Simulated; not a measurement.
# SnTe: an energy map of one atom

This session takes SnTe and sets out to map the energy of atom 1 (Sn) over a plane.

Computed with an electronic-structure code (DFT PBEsol, scalar-relativistic, plane waves, PAW, unless a step's input says otherwise).

### 1 Starting point

It takes space group Fm-3m (No. 225, cubic). Conventional cell: a = 6.313 Å, b = 6.313 Å, c = 6.313 Å, α = 90.00°, β = 90.00°, γ = 90.00°. Around Sn (site symmetry m-3m) lie 6 Te at 3.16 Å. Te (site symmetry m-3m) is surrounded by 6 Sn at 3.16 Å.

Structure file:

```xyz
2
Lattice="0.0000 3.1565 3.1565 3.1565 0.0000 3.1565 3.1565 3.1565 0.0000" Properties=species:S:1:pos:R:3 pbc="T T T"
Sn    0.0000    0.0000    0.0000
Te    3.1565    3.1565    3.1565
```

The cell is taken as given, not relaxed at this level.

### 2 Zero of energy

Reference values: F = -12851.8478 eV; pressure -0.55 GPa; largest force 0.000 eV/Å; gap on the mesh 0.13 eV. It was computed beforehand with the settings of the runs below.

### 3 Setting up an energy map of one atom

Atom 1 (Sn) is moved by p along (1.000, 0.000, 0.000) and q along (0.000, 0.000, 1.000) (Å), all else fixed; its images in the other cells move with it. Points alike by symmetry are run once.

### 4 Point p = -0.200, q = -0.200

Input file input.yaml:

```yaml
crystal:
  lattice:
    - [0.0, 3.1565, 3.1565]
    - [3.1565, 0.0, 3.1565]
    - [3.1565, 3.1565, 0.0]
  atoms:
    - { symbol: Sn, position: [0.0, -0.0633613179, 0.0] }
    - { symbol: Te, position: [0.5, 0.5, 0.5] }
basis:
  ecutwfc: 420
kpoints:
  mp_grid: { grid: [10, 10, 10] }
hamiltonian:
  xc: pbesol
scf:
  occupations: { method: gaussian, width: 0.03 }
output:
  forces: true
  stress: true
  eigenvalues: true
```

Launch:

```
$ dft run input.yaml --threads 1 --pin off --max-ram 2560MiB --backend cpu --events-out ev --progress --plain --runs-dir out
```

What it wrote:

```text
Warning: RAYON_NUM_THREADS=1 ignored (pool sized by the plan → 1); use --threads N
Engine: dft, aarch64-unknown-linux-gnu
Pseudopotentials: kind: paw
Pseudopotential: Sn, paw, valence charge 14, recommended cutoff 420 eV (normal), Sn.paw
Pseudopotential: Te, paw, valence charge 16, recommended cutoff 420 eV (normal), Te.paw
Functional definition: PBEsol
  exchange = pbesol_x
  correlation = pbesol_c
Crystal: 2 atoms, lattice volume = 62.900 Å³
Basis set: ecut = 420 eV, 1243 PW (Γ), exchange–correlation on 60×60×60 points (8 copies of the dense FFT grid, shifted against one another)
Bands: 19, of which v1, the nominal top of the filled ones, is band 15 counted from 1 (14 counted from 0)
Symmetry: 4 space group operations
Space group: Imm2 (ITA 44), of the structure as read, at distance tolerance 4.0e-5 Å
k-points: 171 of 1000 (time reversal used)
Non-local potential: Sn, projectors of the file, l = 0: 2, l = 1: 2, l = 2: 2, l = 3: 2
Non-local potential: Te, projectors of the file, l = 0: 2, l = 1: 2, l = 2: 2, l = 3: 2
PAW form: soft (Blöchl's): semilocal exchange-correlation on the pseudo side does not see the compensation charge
PAW frozen core: Sn, regenerated for the run's functional, and the local potential with it (the file was generated under x = pbe(κ = 0.804, μ = 0.2195149727645171), c = pbe(β = 0.06672455060314922))
PAW frozen core: Te, regenerated for the run's functional, and the local potential with it (the file was generated under x = pbe(κ = 0.804, μ = 0.2195149727645171), c = pbe(β = 0.06672455060314922))
PAW one-centre angular grid: Sn, 590 points (default); XC on 64 Gauss nodes
PAW one-centre angular grid: Te, 590 points (default); XC on 64 Gauss nodes
Initial density: superposition of atomic densities (neutral atoms: chi_scale 0, normalization atom), corrected by the library's trained network
Initial wavefunctions: pseudopotential atomic-orbital guess
Functional: x = pbesol(κ = 0.804, μ = 0.12345679012345678), c = pbesol(β = 0.046)
SCF iter   1: F=—  HF=-12851.825490 eV  |F-HF|=—  |Δ(HF+E_count)|=         —  Δρ=2.48e-3  dr2=4.46e-3  ethr=1.77e-3  ⟨swp⟩=6.3  Hψ=17364  notcnv=0
preconditioner: auto → none  [insulator: Δε(μ)=0.047 eV  Ē_g=8.683 eV  σ=0.030 eV  W_gap=0.73  n_scr=14 (ndim 8)  ℏωp=14.8 eV  f_vac=0.008  D(μ)=0.08/eV (n_scr^D=0)  ε∞_Penn≈3.9]
SCF iter   2: F=—  HF=-12851.821961 eV  |F-HF|=—  |Δ(HF+E_count)|=   3.53e-3  Δρ=9.61e-4  dr2=6.98e-4  ethr=1.49e-5  ⟨swp⟩=2.0  Hψ=6984  notcnv=0
SCF iter   3: F=—  HF=-12851.821851 eV  |F-HF|=—  |Δ(HF+E_count)|=   1.10e-4  Δρ=3.21e-4  dr2=9.16e-5  ethr=2.33e-6  ⟨swp⟩=2.6  Hψ=5732  notcnv=0
SCF iter   4: F=—  HF=-12851.821825 eV  |F-HF|=—  |Δ(HF+E_count)|=   2.52e-5  Δρ=1.15e-4  dr2=7.89e-6  ethr=3.05e-7  ⟨swp⟩=2.0  Hψ=4955  notcnv=0
SCF iter   5: F=—  HF=-12851.821826 eV  |F-HF|=—  |Δ(HF+E_count)|=   8.96e-7  Δρ=2.69e-5  dr2=3.77e-7  ethr=2.63e-8  ⟨swp⟩=2.0  Hψ=5811  notcnv=0
SCF iter   6: F=-12851.821826 eV  HF=-12851.821826 eV  |F-HF|=2.31e-8  |Δ(HF+E_count)|=   8.35e-8  Δρ=7.37e-6  dr2=1.31e-8  ethr=3.33e-10  ⟨swp⟩=7.2  Hψ=16287  notcnv=0
SCF 1 converged in 6 iterations: F = -12851.821826 eV  dr2 = 1.31e-8
SCF converged after 6 iterations
Free energy (F): -12851.821826 eV
Harris-Foulkes:  -12851.821826 eV  (|F-HF|=2.31e-8)
Internal energy: -12851.821783 eV  (E = F + TS)
E sigma→0 (E₀):  -12851.821805 eV
Entropy (-TS):   -0.000043 eV (-0.022 meV/atom)
Fermi energy:    9.465030 eV
--- Per-component energies (eV) ---
  E_band       = -359.045600
  E_kinetic    = 367.172347
  E_local      = -2182.143249  (includes V_loc(G=0)·N_el)
  E_nonlocal   = -338.746731
  E_hartree    = 1363.474383
  E_xc         = -503.607346
  E_vxc        = -202.042826  (∫ρ·V_xc dr)
  E_paw        = -8646.913040  (= ΣΔE_a)
  E_vpaw       = -730.237720  (= ΣTr[D̂ρ^β])
  E_aug_tail   = -0.000184  (compensation charges beyond the density's cutoff)
  E_ewald      = -2911.717618
  E_core_change = 0.659655  (= ΣΔE_core)
  E_smearing   = -0.000043  (= −TS)
  E_closure    = 0.000000  (closes the sum)
  Σ components = -12851.821826   (vs F -12851.821826, Δ=0.00e0)
--- Forces (eV/Å), atoms counted from 1 ---
  atom   1  Sn     0.22852938     0.00000000     0.22852938
  atom   2  Te    -0.22853157     0.00000000    -0.22853157
  max |Σ_I F_I| component: 2.20e-6 eV/Å
--- Stress (GPa, compression-positive) ---
        0.915947       0.000000       0.291812
        0.000000      -0.352037       0.000000
        0.291812       0.000000       0.915947
  P = ⅓ Tr σ = 0.4933 GPa (4.933 kbar)
--- Band table (eV; the first three rows and the last of 171) ---
  k-point 0: bands = ["-27.6048", "-27.6040", "-27.5979", "-27.5895", "-27.5867", "-12.3024", "-12.2997", "-12.2941", "-12.2902", "-12.2869", "-3.4185", "4.7696", "7.1545", "7.3833", "7.3921", "12.3149", "12.3675", "12.8623", "14.1853"]
  k-point 1: bands = ["-27.6048", "-27.6039", "-27.5979", "-27.5895", "-27.5866", "-12.3026", "-12.3003", "-12.2939", "-12.2896", "-12.2866", "-3.3338", "4.2714", "7.2667", "7.3586", "7.6625", "11.9609", "12.1702", "12.4812", "14.0850"]
  k-point 2: bands = ["-27.6048", "-27.6037", "-27.5978", "-27.5895", "-27.5865", "-12.3033", "-12.3020", "-12.2931", "-12.2880", "-12.2859", "-3.0889", "3.2768", "7.3093", "7.3614", "8.2232", "11.2848", "11.5228", "11.7070", "14.1683"]
  k-point 170: bands = ["-27.6043", "-27.6043", "-27.5967", "-27.5899", "-27.5855", "-12.3212", "-12.2949", "-12.2911", "-12.2834", "-12.2792", "-1.8920", "2.9733", "3.8887", "5.6141", "5.9364", "11.1941", "14.4467", "14.7882", "15.7294"]
```

Run time: 17 s. Hardware: 1 thread of Arm Neoverse V2, shared host; peak memory 0.48 GiB.

### 5 Point p = -0.200, q = 0.000

Changes to input.yaml since step 4:

```diff
@@ -6,3 +6,3 @@
   atoms:
-    - { symbol: Sn, position: [0.0, -0.0633613179, 0.0] }
+    - { symbol: Sn, position: [0.031680659, -0.031680659, -0.031680659] }
     - { symbol: Te, position: [0.5, 0.5, 0.5] }
```

Launch:

```
$ dft run input.yaml --threads 1 --pin off --max-ram 2560MiB --backend cpu --events-out ev --progress --plain --runs-dir out
```

What it wrote:

```text
Warning: RAYON_NUM_THREADS=1 ignored (pool sized by the plan → 1); use --threads N
[... 7 set-up lines as earlier in the session ...]
Crystal: 2 atoms, lattice volume = 62.900 Å³
Basis set: ecut = 420 eV, 1243 PW (Γ), exchange–correlation on 60×60×60 points (8 copies of the dense FFT grid, shifted against one another)
Bands: 19, of which v1, the nominal top of the filled ones, is band 15 counted from 1 (14 counted from 0)
Symmetry: 8 space group operations
Space group: I4mm (ITA 107), of the structure as read, at distance tolerance 4.0e-5 Å
k-points: 102 of 1000 (time reversal used)
[... 10 set-up lines as earlier in the session ...]
SCF iter   1: F=—  HF=-12851.842481 eV  |F-HF|=—  |Δ(HF+E_count)|=         —  Δρ=2.34e-3  dr2=3.35e-3  ethr=1.77e-3  ⟨swp⟩=6.4  Hψ=10400  notcnv=0
preconditioner: auto → none  [insulator: Δε(μ)=0.531 eV  Ē_g=8.650 eV  σ=0.030 eV  W_gap=1.00  n_scr=14 (ndim 8)  ℏωp=14.8 eV  f_vac=0.009  D(μ)=0.00/eV (n_scr^D=0)  ε∞_Penn≈3.9]
SCF iter   2: F=—  HF=-12851.839256 eV  |F-HF|=—  |Δ(HF+E_count)|=   3.22e-3  Δρ=8.94e-4  dr2=5.15e-4  ethr=1.12e-5  ⟨swp⟩=2.0  Hψ=4166  notcnv=0
SCF iter   3: F=—  HF=-12851.839197 eV  |F-HF|=—  |Δ(HF+E_count)|=   5.95e-5  Δρ=2.72e-4  dr2=6.25e-5  ethr=1.72e-6  ⟨swp⟩=2.0  Hψ=3468  notcnv=0
SCF iter   4: F=—  HF=-12851.839173 eV  |F-HF|=—  |Δ(HF+E_count)|=   2.33e-5  Δρ=1.03e-4  dr2=6.13e-6  ethr=2.08e-7  ⟨swp⟩=2.0  Hψ=3457  notcnv=0
SCF iter   5: F=—  HF=-12851.839174 eV  |F-HF|=—  |Δ(HF+E_count)|=   9.93e-7  Δρ=3.14e-5  dr2=5.67e-7  ethr=2.04e-8  ⟨swp⟩=2.0  Hψ=3455  notcnv=0
SCF iter   6: F=-12851.839174 eV  HF=-12851.839174 eV  |F-HF|=1.32e-8  |Δ(HF+E_count)|=   1.22e-7  Δρ=8.05e-6  dr2=2.66e-8  ethr=3.33e-10  ⟨swp⟩=7.2  Hψ=9483  notcnv=0
SCF 1 converged in 6 iterations: F = -12851.839174 eV  dr2 = 2.66e-8
SCF converged after 6 iterations
Free energy (F): -12851.839174 eV
Harris-Foulkes:  -12851.839174 eV  (|F-HF|=1.32e-8)
Internal energy: -12851.839174 eV  (E = F + TS)
E sigma→0 (E₀):  -12851.839174 eV
Fermi energy:    9.467602 eV
--- Per-component energies (eV) ---
  E_band       = -358.862906
  E_kinetic    = 366.906732
  E_local      = -2173.752471  (includes V_loc(G=0)·N_el)
  E_nonlocal   = -338.790368
  E_hartree    = 1359.390788
  E_xc         = -503.539695
  E_vxc        = -201.944487  (∫ρ·V_xc dr)
  E_paw        = -8646.810798  (= ΣΔE_a)
  E_vpaw       = -730.073606  (= ΣTr[D̂ρ^β])
  E_aug_tail   = -0.000180  (compensation charges beyond the density's cutoff)
  E_ewald      = -2915.902837
  E_core_change = 0.659655  (= ΣΔE_core)
  E_smearing   = -0.000000  (= −TS)
  E_closure    = 0.000000  (closes the sum)
  Σ components = -12851.839174   (vs F -12851.839174, Δ=0.00e0)
--- Forces (eV/Å), atoms counted from 1 ---
  atom   1  Sn     0.16461173    -0.00000000    -0.00000000
  atom   2  Te    -0.16461300     0.00000000     0.00000000
  max |Σ_I F_I| component: 1.27e-6 eV/Å
--- Stress (GPa, compression-positive) ---
        0.809280       0.000000       0.000000
        0.000000      -0.416875       0.000000
        0.000000       0.000000      -0.416875
  P = ⅓ Tr σ = -0.0082 GPa (-0.082 kbar)
--- Band table (eV; the first three rows and the last of 102) ---
  k-point 0: bands = ["-27.5795", "-27.5715", "-27.5715", "-27.5688", "-27.5647", "-12.3254", "-12.3224", "-12.3196", "-12.3139", "-12.3139", "-3.3776", "4.7410", "7.2388", "7.3624", "7.3624", "12.5100", "12.5100", "12.8617", "14.2157"]
  k-point 1: bands = ["-27.5795", "-27.5715", "-27.5714", "-27.5688", "-27.5647", "-12.3258", "-12.3229", "-12.3192", "-12.3136", "-12.3134", "-3.2941", "4.2669", "7.2705", "7.3723", "7.6725", "12.1316", "12.1507", "12.4538", "14.1593"]
  k-point 2: bands = ["-27.5794", "-27.5713", "-27.5713", "-27.5687", "-27.5645", "-12.3271", "-12.3246", "-12.3180", "-12.3127", "-12.3118", "-3.0530", "3.3019", "7.3047", "7.4101", "8.2266", "11.3816", "11.3844", "11.6204", "14.2480"]
  k-point 101: bands = ["-27.5791", "-27.5713", "-27.5708", "-27.5689", "-27.5635", "-12.3388", "-12.3226", "-12.3129", "-12.3089", "-12.3083", "-1.7591", "2.1667", "4.3910", "4.9393", "8.0510", "11.0079", "13.0914", "14.4645", "15.2470"]
```

It took 12 s on 1 thread of Arm Neoverse V2, shared host; peak memory 0.41 GiB.

### 6 p = -0.200, q = -0.100

Changes to input.yaml since step 5:

```diff
@@ -6,3 +6,3 @@
   atoms:
-    - { symbol: Sn, position: [0.031680659, -0.031680659, -0.031680659] }
+    - { symbol: Sn, position: [0.0158403295, -0.0475209884, -0.0158403295] }
     - { symbol: Te, position: [0.5, 0.5, 0.5] }
@@ -20 +20,5 @@
   eigenvalues: true
+  write_density: true
+  write_potential: true
+  elf: true
+  volumetric_format: npy
```

Launch:

```
$ dft run input.yaml --threads 1 --pin off --max-ram 2560MiB --backend cpu --events-out ev --progress --plain --runs-dir out
```

What it wrote:

```text
Warning: RAYON_NUM_THREADS=1 ignored (pool sized by the plan → 1); use --threads N
[... 7 set-up lines as earlier in the session ...]
Crystal: 2 atoms, lattice volume = 62.900 Å³
Basis set: ecut = 420 eV, 1243 PW (Γ), exchange–correlation on 60×60×60 points (8 copies of the dense FFT grid, shifted against one another)
Bands: 19, of which v1, the nominal top of the filled ones, is band 15 counted from 1 (14 counted from 0)
Symmetry: 2 space group operations
Space group: Cm (ITA 8), of the structure as read, at distance tolerance 4.0e-5 Å
k-points: 282 of 1000 (time reversal used)
[... 10 set-up lines as earlier in the session ...]
SCF iter   1: F=—  HF=-12851.839419 eV  |F-HF|=—  |Δ(HF+E_count)|=         —  Δρ=2.39e-3  dr2=3.69e-3  ethr=1.77e-3  ⟨swp⟩=6.4  Hψ=28694  notcnv=0
preconditioner: auto → none  [insulator: Δε(μ)=0.277 eV  Ē_g=8.658 eV  σ=0.030 eV  W_gap=1.00  n_scr=14 (ndim 8)  ℏωp=14.8 eV  f_vac=0.009  D(μ)=0.00/eV (n_scr^D=0)  ε∞_Penn≈3.9]
SCF iter   2: F=—  HF=-12851.836076 eV  |F-HF|=—  |Δ(HF+E_count)|=   3.34e-3  Δρ=9.10e-4  dr2=5.64e-4  ethr=1.23e-5  ⟨swp⟩=2.0  Hψ=11518  notcnv=0
SCF iter   3: F=—  HF=-12851.836002 eV  |F-HF|=—  |Δ(HF+E_count)|=   7.41e-5  Δρ=2.91e-4  dr2=7.31e-5  ethr=1.88e-6  ⟨swp⟩=2.0  Hψ=9588  notcnv=0
SCF iter   4: F=—  HF=-12851.835980 eV  |F-HF|=—  |Δ(HF+E_count)|=   2.24e-5  Δρ=1.09e-4  dr2=6.86e-6  ethr=2.44e-7  ⟨swp⟩=2.0  Hψ=8234  notcnv=0
SCF iter   5: F=—  HF=-12851.835981 eV  |F-HF|=—  |Δ(HF+E_count)|=   1.04e-6  Δρ=2.98e-5  dr2=4.99e-7  ethr=2.29e-8  ⟨swp⟩=2.0  Hψ=9570  notcnv=0
SCF iter   6: F=-12851.835981 eV  HF=-12851.835981 eV  |F-HF|=5.89e-10  |Δ(HF+E_count)|=   1.44e-7  Δρ=7.71e-6  dr2=2.06e-8  ethr=3.33e-10  ⟨swp⟩=11.6  Hψ=42293  notcnv=0
SCF 1 converged in 6 iterations: F = -12851.835981 eV  dr2 = 2.06e-8
SCF converged after 6 iterations
Free energy (F): -12851.835981 eV
Harris-Foulkes:  -12851.835981 eV  (|F-HF|=5.89e-10)
Internal energy: -12851.835981 eV  (E = F + TS)
E sigma→0 (E₀):  -12851.835981 eV
Fermi energy:    9.466251 eV
--- Per-component energies (eV) ---
  E_band       = -358.901902
  E_kinetic    = 366.974192
  E_local      = -2175.839990  (includes V_loc(G=0)·N_el)
  E_nonlocal   = -338.779360
  E_hartree    = 1360.410667
  E_xc         = -503.556640
  E_vxc        = -201.969272  (∫ρ·V_xc dr)
  E_paw        = -8646.837522  (= ΣΔE_a)
  E_vpaw       = -730.116722  (= ΣTr[D̂ρ^β])
  E_aug_tail   = -0.000184  (compensation charges beyond the density's cutoff)
  E_ewald      = -2914.866799
  E_core_change = 0.659655  (= ΣΔE_core)
  E_smearing   = -0.000000  (= −TS)
  E_closure    = 0.000000  (closes the sum)
  Σ components = -12851.835981   (vs F -12851.835981, Δ=0.00e0)
--- Forces (eV/Å), atoms counted from 1 ---
  atom   1  Sn     0.18140894     0.00000000     0.07197728
  atom   2  Te    -0.18141088     0.00000000    -0.07197660
  max |Σ_I F_I| component: 1.94e-6 eV/Å
--- Stress (GPa, compression-positive) ---
        0.842608       0.000000       0.189060
        0.000000      -0.396748       0.000000
        0.189060       0.000000      -0.101204
  P = ⅓ Tr σ = 0.1149 GPa (1.149 kbar)
--- Band table (eV; the first three rows and the last of 282) ---
  k-point 0: bands = ["-27.5861", "-27.5808", "-27.5784", "-27.5739", "-27.5707", "-12.3184", "-12.3158", "-12.3118", "-12.3072", "-12.3059", "-3.3879", "4.7485", "7.2189", "7.3660", "7.3700", "12.4584", "12.4813", "12.8505", "14.2005"]
  k-point 1: bands = ["-27.5860", "-27.5807", "-27.5783", "-27.5739", "-27.5707", "-12.3187", "-12.3164", "-12.3115", "-12.3067", "-12.3056", "-3.3036", "4.2639", "7.2872", "7.3646", "7.6595", "12.0687", "12.1882", "12.4641", "14.1073"]
  k-point 2: bands = ["-27.5860", "-27.5805", "-27.5782", "-27.5739", "-27.5705", "-12.3197", "-12.3180", "-12.3106", "-12.3054", "-12.3046", "-3.0603", "3.2857", "7.3210", "7.3914", "8.2232", "11.3374", "11.4536", "11.6541", "14.2106"]
  k-point 281: bands = ["-27.5858", "-27.5801", "-27.5785", "-27.5734", "-27.5697", "-12.3361", "-12.3121", "-12.3115", "-12.3007", "-12.2951", "-1.8361", "2.8506", "4.0051", "5.7411", "5.7676", "11.3703", "14.4589", "14.5201", "15.7746"]
```

It took 41 s on 1 thread of Arm Neoverse V2, shared host; peak memory 0.58 GiB.

The maps below are laid out on this run's own conventional cell (a, b, c = 6.313, 6.313, 4.464 Å).

Density in a lattice plane of the grid's cell (edges 6.31 and 6.31 Å, at 0.000 of the third edge), which holds Sn and Te.

Values in e/Å³, 12 rows by 12 columns:
```
 4.01  3.06  0.53  0.22  0.41  1.89  5.92  1.89  0.38  0.13  0.18  0.84
 0.43  0.37  0.16  0.10  0.17  0.38  0.55  0.40  0.17  0.07  0.09  0.22
 0.22  0.18  0.09  0.06  0.08  0.15  0.22  0.18  0.09  0.05  0.08  0.15
 0.55  0.40  0.17  0.07  0.09  0.22  0.43  0.37  0.16  0.10  0.17  0.38
 5.92  1.90  0.38  0.13  0.18  0.85  4.01  3.06  0.53  0.22  0.41  1.88
16.34  5.92  0.53  0.17  0.25  1.95 12.91  9.45  1.05  0.30  0.58  5.92
 5.92  1.89  0.38  0.13  0.18  0.84  4.01  3.06  0.53  0.22  0.41  1.89
 0.55  0.40  0.17  0.07  0.09  0.22  0.43  0.37  0.16  0.10  0.17  0.38
 0.22  0.18  0.09  0.05  0.08  0.15  0.22  0.18  0.09  0.06  0.08  0.15
 0.43  0.37  0.16  0.10  0.17  0.38  0.55  0.40  0.17  0.07  0.09  0.22
 4.01  3.06  0.53  0.22  0.41  1.88  5.92  1.90  0.38  0.13  0.18  0.85
12.91  9.45  1.05  0.30  0.58  5.92 16.34  5.92  0.53  0.17  0.25  1.95
```
Columns run along the first of these edges and rows up along the second, over one cell in 12 and 12 even steps from the bottom left corner. Atoms in the plane (fractional): Sn at (0.02, 0.00), Sn at (0.52, 0.50), Te at (0.00, 0.50), Te at (0.50, 0.00).

ELF in the same plane.

Values, 12 rows by 12 columns:
```
0.14 0.20 0.32 0.43 0.60 0.39 0.16 0.40 0.60 0.32 0.34 0.36
0.34 0.32 0.28 0.23 0.52 0.59 0.57 0.62 0.54 0.15 0.20 0.35
0.47 0.40 0.21 0.06 0.17 0.37 0.47 0.40 0.21 0.08 0.17 0.37
0.57 0.61 0.54 0.15 0.20 0.35 0.34 0.32 0.27 0.23 0.52 0.59
0.16 0.41 0.60 0.32 0.35 0.36 0.14 0.19 0.32 0.43 0.60 0.39
0.24 0.16 0.57 0.40 0.37 0.28 0.00 0.02 0.30 0.49 0.57 0.16
0.16 0.40 0.60 0.32 0.34 0.36 0.14 0.20 0.32 0.43 0.60 0.39
0.57 0.62 0.54 0.15 0.20 0.35 0.34 0.32 0.28 0.23 0.52 0.59
0.47 0.40 0.21 0.08 0.17 0.37 0.47 0.40 0.21 0.06 0.17 0.37
0.34 0.32 0.27 0.23 0.52 0.59 0.57 0.61 0.54 0.15 0.20 0.35
0.14 0.19 0.32 0.43 0.60 0.39 0.16 0.41 0.60 0.32 0.35 0.36
0.00 0.02 0.30 0.49 0.57 0.16 0.24 0.16 0.57 0.40 0.37 0.28
```
Columns run along the first of these edges and rows up along the second, over one cell in 12 and 12 even steps from the bottom left corner. Atoms in the plane (fractional): Sn at (0.02, 0.00), Sn at (0.52, 0.50), Te at (0.00, 0.50), Te at (0.50, 0.00).

Both are smooth fields of the valence electrons: close to the nuclei they are not physical.

Outside the cores ELF peaks at 0.66 beside Te, off the lines to its neighbours, 1.3 Å from Te; 0.66 on the Te–Sn line, 1.3 Å from Te.

(Continued in part 2 of 2.)
